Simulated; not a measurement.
**Mn(111) (Fm-3m bulk, slab 8 Å thick): relaxation and tunnelling images**

Aim: relax Mn(111) (Fm-3m bulk, slab 8 Å thick), then simulate its STM images at several biases.

The COD cell was measured well above room temperature, so it is larger than a cold one.

Computed with an electronic-structure code (DFT PBE, scalar-relativistic, plane waves, PAW, unless a step's input says otherwise).

## Step 1: The system as given

It takes space group P-3m1 (No. 164, trigonal). The conventional cell has a = 2.732 Å, b = 2.732 Å, c = 28.921 Å, α = 90.00°, β = 90.00°, γ = 120.00°. Mn (site symmetry 3m) is surrounded by 9 Mn at 2.73 Å. Mn (site symmetry 3m) has 12 Mn at 2.73 Å as nearest neighbours. Around Mn (site symmetry -3m) lie 12 Mn at 2.73 Å.

Coordinates:

```cif
data_structure
_symmetry_space_group_name_H-M 'P 1'
_symmetry_Int_Tables_number 1
_cell_length_a 2.7316
_cell_length_b 2.7316
_cell_length_c 28.9212
_cell_angle_alpha 90.000
_cell_angle_beta 90.000
_cell_angle_gamma 120.000
_cell_volume 186.88
loop_
_atom_site_label
_atom_site_type_symbol
_atom_site_fract_x
_atom_site_fract_y
_atom_site_fract_z
_atom_site_occupancy
Mn1 Mn 0.66667 0.33333 0.34577 1
Mn2 Mn 0.33333 0.66667 0.42288 1
Mn3 Mn 0.00000 0.00000 0.50000 1
Mn4 Mn 0.66667 0.33333 0.57712 1
Mn5 Mn 0.33333 0.66667 0.65423 1
```

Slab cut from the bulk at the bulk's listed lattice constants, lower half held.

## Step 2: Relaxing the atoms

input.yaml

```yaml
crystal:
  lattice:
    - [2.7315535, 0.0, 0.0]
    - [-1.36577675, 2.36559472, 0.0]
    - [0.0, 0.0, 28.9212162114]
  atoms:
    - { symbol: Mn, position: [0.66666667, 0.33333333, 0.3457669251], spin: 4.0 }
    - { symbol: Mn, position: [0.33333333, 0.66666667, 0.4228834626], spin: 4.0 }
    - { symbol: Mn, position: [0.0, 0.0, 0.5], spin: 4.0 }
    - { symbol: Mn, position: [0.66666667, 0.33333333, 0.5771165374], spin: 4.0 }
    - { symbol: Mn, position: [0.33333333, 0.66666667, 0.6542330749], spin: 4.0 }
basis:
  ecutwfc: 420
  fft_grid_basis: typed
kpoints:
  mp_grid: { grid: [12, 12, 1] }
hamiltonian:
  xc: pbe
scf:
  occupations: { method: gaussian, width: 0.1 }
output:
  forces: true
  eigenvalues: true
  populations: true
efield:
  axis: 3
  dipole_correction: true
  ramp_width: 0.04
magnetization:
  spin_polarized: true
relax:
  adjacent_minimum: "off"
  f_tol: 0.04
  max_steps: 40
  constraints: [{ sites: [0, 1] }]
```

Run with:

```console
$ dft run input.yaml --threads 1 --pin off --max-ram 2211MiB --backend cpu --events-out ev --progress --plain --runs-dir out
```

The log of the run:

```text
Warning: RAYON_NUM_THREADS=1 ignored (pool sized by the plan → 1); use --threads N
Engine: dft, x86_64-unknown-linux-gnu
Pseudopotentials: kind: paw
Pseudopotential: Mn, paw, valence charge 15, recommended cutoff 420 eV (normal), Mn.paw
Functional definition: PBE
  parameter kappa = 0.804
  parameter beta = 0.06672455060314922
  exchange = pbe_x(kappa = kappa, mu = beta*pi^2/3)
  correlation = pbe_c(beta = beta)
Crystal: 5 atoms, lattice volume = 186.882 Å³
Basis set: ecut = 420 eV, 3655 PW (Γ), exchange–correlation on 40×40×400 points (8 copies of the dense FFT grid, shifted against one another)
Bands: 57, of which v1, the nominal top of the filled ones, is band 38 counted from 1 (37 counted from 0)
Symmetry: 6 space group operations
k-points: 19 of 144 (time reversal used)
Non-local potential: Mn, projectors of the file, l = 0: 3, l = 1: 2, l = 2: 3, l = 3: 1
PAW form: soft (Blöchl's): semilocal exchange-correlation on the pseudo side does not see the compensation charge
PAW one-centre angular grid: Mn, 590 points (default); XC on 64 Gauss nodes
Initial density: superposition of atomic densities (neutral atoms: chi_scale 0, normalization atom)
Starting moments: Σ|m| = 20 μB on 5 of 5 sites
Initial wavefunctions: pseudopotential atomic-orbital guess
Functional: x = pbe(κ = 0.804, μ = 0.2195149727645171), c = pbe(β = 0.06672455060314922)
SCF iter   1: F=—  HF=-19488.281384 eV  |F-HF|=—  |Δ(HF+E_count)|=         —  Δρ=1.85e-2 (↑1.55e-2 ↓1.85e-2)  dr2=1.21e1  dr2_m=3.11e-1  M=18.510 μB ∫|m|=18.554 μB  β_m=1.00  ethr=3.10e-3  p=0.000 e·Å  D=1.08e-13 V/Å  ΔV_dip=-0.00 eV  dr2_dipole=6.11e-8  V_vac-E_F(+/−)=7.31/7.31 eV  ⟨swp⟩=11.3  Hψ=11169  notcnv=0  defer=33
Mixer restart at iter 1: flushing history
efield: sawtooth ramp at fractional position 0.9800 (placed from the atoms, in the widest stretch of the axis that holds none; the zero of the levels goes with the place), width 0.0400; the density the first Hamiltonian is built on has a dipole p = 0.000 e·Å; the dipole correction subtracts the counter field D = 1.08e-13 V/Å, which shifts the + side's vacuum level by -0.00 eV against the − side's; the planar-averaged density in the ramp window peaks in size at 1.1e-8 e/Å³
preconditioner: auto → LDOS  [metal: Δε(μ)=0.012 eV  Ē_g=6.650 eV  σ=0.100 eV  W_gap=0.07  n_scr=20 (ndim 8)  ℏωp=16.1 eV  f_vac=0.560  D(μ)=4.59/eV (n_scr^D=18)]
spin=Collinear: LDOS preconditioning applied to the charge; magnetization (m = ρ↑ − ρ↓) channel mixes plain (no charge-response kernel on spin).
SCF iter   2: F=—  HF=-19488.394219 eV  |F-HF|=—  |Δ(HF+E_count)|=   1.13e-1  Δρ=7.53e-3 (↑5.71e-3 ↓7.53e-3)  dr2=2.89e0  dr2_m=1.15e-2  M=18.343 μB ∫|m|=18.445 μB  β_m=0.37  ethr=3.10e-3  p=0.000 e·Å  D=7.29e-5 V/Å  ΔV_dip=-0.00 eV  dr2_dipole=4.93e-7  V_vac-E_F(+/−)=5.68/5.68 eV  ⟨swp⟩=2.1  Hψ=3428  notcnv=0  defer=198
density mixer auto → msr1: a metal under ldos (density of states about μ 2.90 of a free-electron gas's, 20 screened modes)
SCF iter   3: F=—  HF=-19489.275392 eV  |F-HF|=—  |Δ(HF+E_count)|=   8.81e-1  Δρ=5.36e-3 (↑5.36e-3 ↓4.21e-3)  dr2=5.91e-2  dr2_m=2.53e-2  M=18.068 μB ∫|m|=18.221 μB  β_m=0.51  ethr=3.10e-3  p=0.000 e·Å  D=6.19e-5 V/Å  ΔV_dip=-0.00 eV  dr2_dipole=1.13e-6  V_vac-E_F(+/−)=4.38/4.38 eV  ⟨swp⟩=2.3  Hψ=2867  notcnv=0  defer=198
SCF iter   4: F=—  HF=-19491.613153 eV  |F-HF|=—  |Δ(HF+E_count)|=         —  Δρ=7.52e-2 (↑7.52e-2 ↓5.53e-2)  dr2=6.71e-1  dr2_m=7.25e0  M=13.806 μB ∫|m|=14.055 μB  β_m=1.00  ethr=7.88e-5  p=0.000 e·Å  D=1.38e-5 V/Å  ΔV_dip=-0.00 eV  dr2_dipole=3.29e-7  V_vac-E_F(+/−)=4.18/4.18 eV  ⟨swp⟩=2.3  Hψ=3860  notcnv=0  defer=196  κ⁻¹=4.8e-3(r=2)
SCF iter   5: F=—  HF=-19490.699906 eV  |F-HF|=—  |Δ(HF+E_count)|=   9.13e-1  Δρ=4.80e-2 (↑4.80e-2 ↓2.24e-2)  dr2=2.43e1  dr2_m=7.45e-1  M=12.830 μB ∫|m|=13.087 μB  β_m=0.51  ethr=6.67e-5  p=0.000 e·Å  D=1.73e-4 V/Å  ΔV_dip=-0.01 eV  dr2_dipole=4.14e-5  V_vac-E_F(+/−)=2.78/2.79 eV  ⟨swp⟩=4.1  Hψ=5564  notcnv=0  defer=194
SCF iter   6: F=—  HF=-19488.663187 eV  |F-HF|=—  |Δ(HF+E_count)|=    2.04e0  Δρ=2.11e-2 (↑2.11e-2 ↓1.67e-2)  dr2=8.92e-1  dr2_m=5.15e-1  M=13.241 μB ∫|m|=13.543 μB  β_m=0.65  ethr=6.67e-5  p=0.000 e·Å  D=4.32e-4 V/Å  ΔV_dip=-0.01 eV  dr2_dipole=1.09e-4  V_vac-E_F(+/−)=4.75/4.76 eV  ⟨swp⟩=4.2  Hψ=6224  notcnv=0  defer=219
SCF iter   7: F=—  HF=-19489.564948 eV  |F-HF|=—  |Δ(HF+E_count)|=   9.02e-1  Δρ=1.10e-2 (↑1.04e-2 ↓1.10e-2)  dr2=1.19e-1  dr2_m=1.70e-1  M=13.373 μB ∫|m|=13.638 μB  β_m=0.82  ethr=6.67e-5  p=0.000 e·Å  D=2.78e-4 V/Å  ΔV_dip=-0.01 eV  dr2_dipole=1.12e-5  V_vac-E_F(+/−)=4.76/4.77 eV  ⟨swp⟩=2.8  Hψ=4589  notcnv=0  defer=220
SCF iter   8: F=—  HF=-19493.683116 eV  |F-HF|=—  |Δ(HF+E_count)|=         —  Δρ=9.90e-2 (↑9.89e-2 ↓9.90e-2)  dr2=6.53e-1  dr2_m=1.66e1  M=11.151 μB ∫|m|=17.124 μB  β_m=1.00  ethr=6.67e-5  p=0.000 e·Å  D=1.05e-4 V/Å  ΔV_dip=-0.00 eV  dr2_dipole=3.61e-7  V_vac-E_F(+/−)=4.12/4.12 eV  ⟨swp⟩=2.4  Hψ=4260  notcnv=0  defer=222  κ⁻¹=2.8e-4(r=4)
SCF iter   9: F=—  HF=-19494.287605 eV  |F-HF|=—  |Δ(HF+E_count)|=   6.04e-1  Δρ=6.75e-2 (↑6.75e-2 ↓4.05e-2)  dr2=1.68e1  dr2_m=4.17e-1  M=12.074 μB ∫|m|=18.004 μB  β_m=0.82  ethr=6.67e-5  p=0.000 e·Å  D=2.46e-4 V/Å  ΔV_dip=-0.01 eV  dr2_dipole=1.31e-3  V_vac-E_F(+/−)=4.61/4.62 eV  ⟨swp⟩=4.6  Hψ=6625  notcnv=0  defer=233
SCF iter  10: F=—  HF=-19493.721468 eV  |F-HF|=—  |Δ(HF+E_count)|=   5.66e-1  Δρ=9.13e-2 (↑9.13e-2 ↓2.87e-2)  dr2=9.83e0  dr2_m=4.63e0  M=8.838 μB ∫|m|=15.150 μB  β_m=0.49  ethr=6.67e-5  p=-0.001 e·Å  D=-6.89e-4 V/Å  ΔV_dip=0.02 eV  dr2_dipole=1.68e-4  V_vac-E_F(+/−)=3.96/3.94 eV  ⟨swp⟩=4.3  Hψ=7306  notcnv=0  defer=249
SCF iter  11: F=—  HF=-19490.877044 eV  |F-HF|=—  |Δ(HF+E_count)|=    2.84e0  Δρ=3.11e-2 (↑3.11e-2 ↓1.62e-2)  dr2=6.79e-1  dr2_m=7.97e-1  M=10.324 μB ∫|m|=16.705 μB  β_m=0.78  ethr=6.67e-5  p=-0.000 e·Å  D=-1.76e-4 V/Å  ΔV_dip=0.01 eV  dr2_dipole=1.54e-8  V_vac-E_F(+/−)=4.36/4.35 eV  ⟨swp⟩=4.1  Hψ=5901  notcnv=0  defer=257
SCF iter  12: F=—  HF=-19490.557868 eV  |F-HF|=—  |Δ(HF+E_count)|=   3.19e-1  Δρ=6.77e-3 (↑6.77e-3 ↓4.77e-3)  dr2=2.85e-1  dr2_m=3.58e-2  M=10.660 μB ∫|m|=17.241 μB  β_m=0.75  ethr=6.67e-5  p=-0.000 e·Å  D=-1.04e-4 V/Å  ΔV_dip=0.00 eV  dr2_dipole=2.23e-8  V_vac-E_F(+/−)=3.72/3.71 eV  ⟨swp⟩=2.8  Hψ=4484  notcnv=0  defer=249
SCF iter  13: F=—  HF=-19490.573228 eV  |F-HF|=—  |Δ(HF+E_count)|=   1.54e-2  Δρ=3.60e-3 (↑3.60e-3 ↓2.75e-3)  dr2=2.39e-2  dr2_m=1.62e-2  M=10.613 μB ∫|m|=17.217 μB  β_m=0.66  ethr=6.67e-5  p=-0.000 e·Å  D=-5.23e-5 V/Å  ΔV_dip=0.00 eV  dr2_dipole=4.02e-7  V_vac-E_F(+/−)=3.83/3.83 eV  ⟨swp⟩=2.1  Hψ=3680  notcnv=0  defer=249
SCF iter  14: F=—  HF=-19490.575116 eV  |F-HF|=—  |Δ(HF+E_count)|=   1.89e-3  Δρ=3.36e-3 (↑3.36e-3 ↓1.81e-3)  dr2=1.04e-2  dr2_m=1.09e-2  M=10.565 μB ∫|m|=17.149 μB  β_m=0.83  ethr=3.19e-5  p=-0.000 e·Å  D=-4.13e-5 V/Å  ΔV_dip=0.00 eV  dr2_dipole=4.30e-7  V_vac-E_F(+/−)=3.92/3.92 eV  ⟨swp⟩=1.4  Hψ=2535  notcnv=0  defer=256
SCF iter  15: F=—  HF=-19490.572102 eV  |F-HF|=—  |Δ(HF+E_count)|=   3.01e-3  Δρ=2.25e-3 (↑1.17e-3 ↓2.25e-3)  dr2=5.83e-3  dr2_m=3.88e-3  M=10.536 μB ∫|m|=17.124 μB  β_m=0.70  ethr=1.39e-5  p=0.000 e·Å  D=4.84e-5 V/Å  ΔV_dip=-0.00 eV  dr2_dipole=1.28e-5  V_vac-E_F(+/−)=4.07/4.07 eV  ⟨swp⟩=2.5  Hψ=3809  notcnv=0  defer=256
SCF iter  16: F=—  HF=-19490.573193 eV  |F-HF|=—  |Δ(HF+E_count)|=   1.09e-3  Δρ=4.64e-4 (↑4.64e-4 ↓4.46e-4)  dr2=1.02e-3  dr2_m=3.00e-4  M=10.566 μB ∫|m|=17.134 μB  β_m=0.68  ethr=7.78e-6  p=-0.000 e·Å  D=-1.11e-5 V/Å  ΔV_dip=0.00 eV  dr2_dipole=6.62e-7  V_vac-E_F(+/−)=4.04/4.04 eV  ⟨swp⟩=2.0  Hψ=3718  notcnv=0  defer=256
SCF iter  17: F=—  HF=-19490.573207 eV  |F-HF|=—  |Δ(HF+E_count)|=   1.36e-5  Δρ=2.47e-4 (↑2.47e-4 ↓2.14e-4)  dr2=1.44e-4  dr2_m=6.60e-5  M=10.561 μB ∫|m|=17.131 μB  β_m=0.73  ethr=1.36e-6  p=0.000 e·Å  D=1.21e-5 V/Å  ΔV_dip=-0.00 eV  dr2_dipole=9.59e-7  V_vac-E_F(+/−)=4.08/4.08 eV  ⟨swp⟩=2.0  Hψ=2733  notcnv=0  defer=256
SCF iter  18: F=—  HF=-19490.573291 eV  |F-HF|=—  |Δ(HF+E_count)|=   8.43e-5  Δρ=7.16e-5 (↑7.16e-5 ↓6.86e-5)  dr2=1.32e-5  dr2_m=6.28e-6  M=10.558 μB ∫|m|=17.124 μB  β_m=0.81  ethr=1.92e-7  p=-0.000 e·Å  D=-3.89e-6 V/Å  ΔV_dip=0.00 eV  dr2_dipole=5.23e-7  V_vac-E_F(+/−)=4.10/4.10 eV  ⟨swp⟩=2.2  Hψ=3073  notcnv=0  defer=256
SCF iter  19: F=—  HF=-19490.573303 eV  |F-HF|=—  |Δ(HF+E_count)|=   1.22e-5  Δρ=6.44e-5 (↑6.44e-5 ↓4.38e-5)  dr2=4.55e-5  dr2_m=1.85e-6  M=10.554 μB ∫|m|=17.121 μB  β_m=0.81  ethr=1.76e-8  p=0.000 e·Å  D=6.71e-6 V/Å  ΔV_dip=-0.00 eV  dr2_dipole=1.33e-6  V_vac-E_F(+/−)=4.10/4.10 eV  ⟨swp⟩=3.1  Hψ=3978  notcnv=0  defer=256
SCF iter  20: F=-19490.573294 eV  HF=-19490.573304 eV  |F-HF|=1.04e-5  |Δ(HF+E_count)|=   8.59e-7  Δρ=3.48e-5 (↑3.48e-5 ↓2.56e-5)  dr2=1.19e-5  dr2_m=5.82e-7  M=10.553 μB ∫|m|=17.120 μB  ethr=1.76e-8  p=-0.000 e·Å  D=-2.22e-6 V/Å  ΔV_dip=0.00 eV  dr2_dipole=8.51e-7  V_vac-E_F(+/−)=4.10/4.10 eV  ⟨swp⟩=13.0  Hψ=12140  notcnv=0
SCF 1 converged in 20 iterations: F = -19490.573294 eV  dr2 = 1.19e-5
relax step   1: F+E_penalty+E_count = -19490.57329390 eV  Δ(F+E_penalty+E_count) = +0.000e0 eV  max|allowed force component| = 5.320e-1 eV/Å  Δτ_max = 0.0000 Å  (20 SCF iters, dr2 threshold 4.00e-5 eV, accepted)
[... 20 lines left out ...]
relax step   2: F+E_penalty+E_count = -19490.70382702 eV  Δ(F+E_penalty+E_count) = -1.305e-1 eV  max|allowed force component| = 3.650e-1 eV/Å  Δτ_max = 0.1977 Å  (10 SCF iters, dr2 threshold 1.77e-5 eV, accepted)
[... 19 lines left out ...]
relax step   3: F+E_penalty+E_count = -19490.81461399 eV  Δ(F+E_penalty+E_count) = -1.108e-1 eV  max|allowed force component| = 2.748e-1 eV/Å  Δτ_max = 0.1972 Å  (11 SCF iters, dr2 threshold 8.33e-6 eV, accepted)
[... 17 lines left out ...]
relax step   4: F+E_penalty+E_count = -19490.88173564 eV  Δ(F+E_penalty+E_count) = -6.712e-2 eV  max|allowed force component| = 1.349e-1 eV/Å  Δτ_max = 0.1940 Å  (10 SCF iters, dr2 threshold 3.56e-5 eV, accepted)
[... 22 lines left out ...]
relax step   5: F+E_penalty+E_count = -19490.90173683 eV  Δ(F+E_penalty+E_count) = -2.000e-2 eV  max|allowed force component| = 6.360e-2 eV/Å  Δτ_max = 0.1705 Å  (13 SCF iters, dr2 threshold 4.39e-6 eV, accepted)
[... 17 lines left out ...]
relax step   6: F+E_penalty+E_count = -19490.90211732 eV  Δ(F+E_penalty+E_count) = -3.805e-4 eV  max|allowed force component| = 9.755e-3 eV/Å  Δτ_max = 0.0182 Å  (11 SCF iters, accepted)
WARN: an SCF from ferrimagnetic starting moments (4.00, 4.00, -4.00, 4.00, -4.00 Bohr magnetons, atom by atom) was not made, by what the run has read of turns of its moments that order reads lower: the deck asks for what bars it, or types moments that do (magnetization.spin_polarized, in the input reference, names some of the keys), or the run goes by scf.lower_state_search: light, the default, which as a rule tries one only behind a close that has lost an order of both signs, or on which an open d or half-filled 4f shell of a PAW file has lost a moment that was set nearer to Hund's than to what is left; or, under a Hubbard U, one that names an f shell that the input leaves bare beside given moments, or a larger moment for a shell of low spin that is given one. standard, with a start from the atoms, tries one behind each close (in a relaxation, ahead of its steps or at their end). To set out from that order, type those moments (crystal.atoms[].spin; where shells were raised to Hund's moment, beside crystal.symmetry.detect: false) under scf.lower_state_search: light. The bands of the close that named these starting moments, or of the one ahead of a search that led to it (under cold or Methfessel-Paxton smearing those of the Gaussian ahead of it) read a cost of -5.96 meV for the turn to them, carried on from a small turn (-5.96 by the pairs of d shells alone)
SCF converged after 11 iterations
Magnetization: 9.9265 μB (42.4632 up, 32.5368 down)
Absolute magnetization: 15.1785 μB (∫|ρ↑−ρ↓|, with the PAW one-centre terms)
Spin contamination: 2.1805 ħ² per cell (⟨S²⟩ above its minimum at these occupations)
Per-site moments (μB) at R_I (Å): [(3.6065292181481694, 1.1267658054400715), (2.346618597659257, 1.026683404956875), (-2.4310592471989714, 1.026683404956875), (2.338274161410212, 1.0302181628621607), (3.4797264691937397, 1.0764601331928645)]
Free energy (F): -19490.902117 eV
Harris-Foulkes:  -19490.902117 eV  (|F-HF|=6.88e-9)
Internal energy: -19490.864675 eV  (E = F + TS)
E sigma→0 (E₀):  -19490.883396 eV
Entropy (-TS):   -0.037442 eV (-7.488 meV/atom)
Fermi energy:    3.133922 eV
Dipole field:    D = 0.004558 V/Å  (p = 0.004707 e·Å, saw-weighted, corrected)
Work function:   Φ+ = 4.1856 eV   Φ− = 4.3174 eV
Levels:          The Fermi level and band energies are counted from a zero that moves with the ramp; work functions are not
--- Per-component energies (eV) ---
  E_band       = -2061.099162
  E_kinetic    = 1514.601505
  E_local      = -172142.667397  (includes V_loc(G=0)·N_el)
  E_nonlocal   = 1221.892231
  E_hartree    = 84785.143370
  E_xc         = -563.928174
  E_vxc        = -721.463290  (∫ρ·V_xc dr)
  E_paw        = -6507.234563  (= ΣΔE_a)
  E_vpaw       = -1503.856786  (= ΣTr[D̂ρ^β])
  E_aug_tail   = -0.000047  (compensation charges beyond the density's cutoff)
  E_efield     = 0.000011  (sawtooth field / dipole correction)
  E_vefield    = 0.113028  (∫n·V_field dr)
  E_ewald      = 72201.328389
  E_smearing   = -0.037442  (= −TS)
  E_closure    = 0.000000  (closes the sum)
  Σ components = -19490.902117   (vs F -19490.902117, Δ=0.00e0)
--- Forces (eV/Å), atoms counted from 1 ---
  atom   1  Mn     0.00000000     0.00000000     0.50665513
  atom   2  Mn     0.00000000     0.00000000    -0.50413209
  atom   3  Mn     0.00000000    -0.00000000     0.00156803
  atom   4  Mn    -0.00000000     0.00000000    -0.00975539
  atom   5  Mn    -0.00000000    -0.00000000     0.00567677
  max |Σ_I F_I| component: 1.25e-5 eV/Å
--- Band table (eV; the first three rows and the last of 38) ---
  k-point 0 ↑: bands = ["-77.5152", "-77.4762", "-77.1243", "-77.1204", "-74.7196", "-46.3056", "-46.2941", "-46.1320", "-46.1320", "-46.0932", "-46.0932", "-45.9084", "-45.8865", "-45.7201", "-45.7201", "-45.7154", "-45.7154", "-43.6590", "-43.2982", "-43.2982", "-4.5518", "-3.7330", "-2.6620", "-1.7671", "-1.0882", "0.7764", "0.9218", "0.9568", "0.9568", "1.0084", "1.0084", "1.1991", "1.1991", "1.3717", "1.3717", "1.5139", "1.7965", "1.7965", "1.9972", "1.9972", "2.2041", "2.2487", "2.2487", "2.5800", "2.5800", "3.1869", "3.5544", "3.8991", "3.8991", "4.8853", "4.8853", "6.9883", "7.1337", "7.7140", "8.4530", "9.2223", "10.3657"]
[... 3 lines left out ...]
--- Relaxed structure (6 steps of the walk, 6 accepted, 0 SCFs on fresh bases) ---
  F+E_penalty+E_count = -19490.90211732 eV   max|allowed force component| = 9.755e-3 eV/Å
  atoms:
    - { symbol: Mn, position: [0.6666666666666666, 0.3333333333333333, 0.3457669251] }
    - { symbol: Mn, position: [0.3333333333333333, 0.6666666666666666, 0.4228834626] }
    - { symbol: Mn, position: [-2.713806563406805e-34, -5.42761312681361e-34, 0.489461705282932] }
    - { symbol: Mn, position: [0.6666666666666666, 0.3333333333333333, 0.5564224942175058] }
    - { symbol: Mn, position: [0.3333333333333333, 0.6666666666666666, 0.6283127986641407] }
--- Löwdin populations: 5 sites ---
  site symbol       q [e]    m [muB]
     0     Mn     14.7635     3.8625
     1     Mn     14.8414     2.5020
     2     Mn     14.7744    -2.6661
     3     Mn     14.8453     2.4951
     4     Mn     14.7752     3.7901
  spilling = 0.013337 (of n_electrons = 75.000000)
```

Caution: the run may have ended on a state that is not the lowest.

Wall time 3 min (1 thread of Intel Xeon 6975P-C (Granite Rapids), shared host); peak memory 0.73 GiB.

Relaxation path:

| step | energy from step 1 (eV/cell) | largest force component (eV/Å) |
| --- | --- | --- |
| 1 | 0.0000 | 0.5320 |
| 2 | -0.1305 | 0.3650 |
| 3 | -0.2413 | 0.2748 |
| 4 | -0.3084 | 0.1349 |
| 5 | -0.3284 | 0.0636 |
| 6 | -0.3288 | 0.0098 |

Step 1 is the start.

A dipole layer in the vacuum cancels the field that periodic copies would set up if the slab's two faces differ.

Atoms 1, 2, counted from 1, stay fixed.

Read from this run: work function 4.19 eV (top face), 4.32 eV (bottom face).

[end of part 1 of 2]
